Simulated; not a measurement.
**HfTaCN: the effect of functional**

Crystal: HfTaCN.

```
CELL_PARAMETERS angstrom
1.59696 0.92200 5.23866
-1.59696 0.92200 5.23866
0.00000 -1.84401 5.23866
ATOMIC_POSITIONS crystal
Ta 0.25366 0.25366 0.25366
Hf 0.74708 0.74708 0.74708
N 0.50174 0.50174 0.50174
C 0.99753 0.99753 0.99753
```

The cell comes from a database or a generator and needn't be the stable form of this composition.

Alike in all runs:

```yaml
Program: an electronic-structure code
Potentials_or_basis: built-in PAW
k_mesh: 6 × 6 × 6
Occupations: fermi-dirac, width 0.05 eV
Spin: no spin polarisation
```

**Question.** One run gave: pressure -8.1 GPa; largest force 0.20 eV/Å. Which functional did it use?
A. PBEsol
B. PBE0
C. LDA
D. r2SCAN
E. r2SCAN0

**Answer.** A.

```csv
functional,cutoff,pressure (GPa),largest force (eV/Å)
LDA,420 eV (not typed: the program's choice for these potentials),-14.0,0.19
PBEsol,420 eV (not typed: the program's choice for these potentials),-8.1,0.20
r2SCAN,500 eV (not typed: the program's choice for these potentials),-3.6,0.08
HSE06,420 eV (not typed: the program's choice for these potentials),-5.4,0.12
PBE0,420 eV (not typed: the program's choice for these potentials),-5.4,0.17
r2SCAN0,500 eV (not typed: the program's choice for these potentials),-7.1,0.28
```

Caveats: all runs use coarse meshes; the PAW data sets come from PBE, with cores solved anew for the run's functional, which leaves a small shift of forces and pressure; the thresholds are loose for stress (some runs).

Wall times with 4 atoms in the input: PBEsol band structure, 13 s; LDA band structure, 18 s; r2SCAN band structure, 23 s; PBE0 single point, 2.8 min; r2SCAN0 single point, 3.9 min; HSE06 band structure, 17 min. They ran on 2 threads of Arm Neoverse N1. The times give a sense of scale, and aren't a controlled comparison. The hosts were shared with other jobs. The program was a development build.
